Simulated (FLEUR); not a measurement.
## Si under changes of volume

One of the cells (20.165 Å³/atom); the others are scaled copies at fixed shape and fractional positions:

```
Si
1.0
     0.00000    2.72185    2.72185
     2.72185    0.00000    2.72185
     2.72185    2.72185    0.00000
Si
2
Cartesian
  2.7219 2.7219 2.7219
  4.0828 4.0828 4.0828
```

```yaml
Program: FLEUR MaX-R8.1 (patched build s14)
Functional: Wu-Cohen GGA
Potentials_or_basis: all-electron
Basis: FLAPW
Kmax: 4.15 1/bohr
k_mesh: 8 × 8 × 8
Occupations: fermi-dirac, width 0.05 eV
Spin: no spin polarisation
```

| volume (Å³/atom) | energy over the lowest point (meV/atom) | gap on the mesh (eV) |
| --- | --- | --- |
| 18.955 | 18.39 | 0.43 |
| 19.358 | ? | ? |
| 20.165 | 0.00 | 0.53 |
| 20.971 | 11.70 | 0.59 |
| 21.375 | 23.35 | 0.62 |

Problem. What does the run at 19.358 Å³/atom give?

Solution. Energy over the lowest point 6.76 meV/atom; gap on the mesh 0.47 eV.

Worked out: A Birch-Murnaghan fit of order 2 (a polynomial in V^(-2/3)) to the other rows has its minimum at 20.03 Å³/atom with B0 = V·E''(V) = 94 GPa. It gives 6.82 meV/atom at 19.358 Å³/atom, against the run's 6.76. A straight line through the other rows of the gap, of slope 1.58 eV per unit of ln V, gives 0.46 eV, against the run's 0.47.

Energies are extrapolated to zero smearing.

Caveats: the plane-wave cutoff is short for the semicore states, which can make moduli rough.

A mesh can miss the band edges.

Cost: 5 timed runs behind this (inputs of 2 atoms) took 17 to 20 s of wall time each (median 19 s), on one thread of Intel Xeon Platinum 8259CL (Skylake/Cascade Lake). Launch command: `inpgen -f crystal.txt -profile fastHighL; fleur`. The hosts were shared with other jobs.
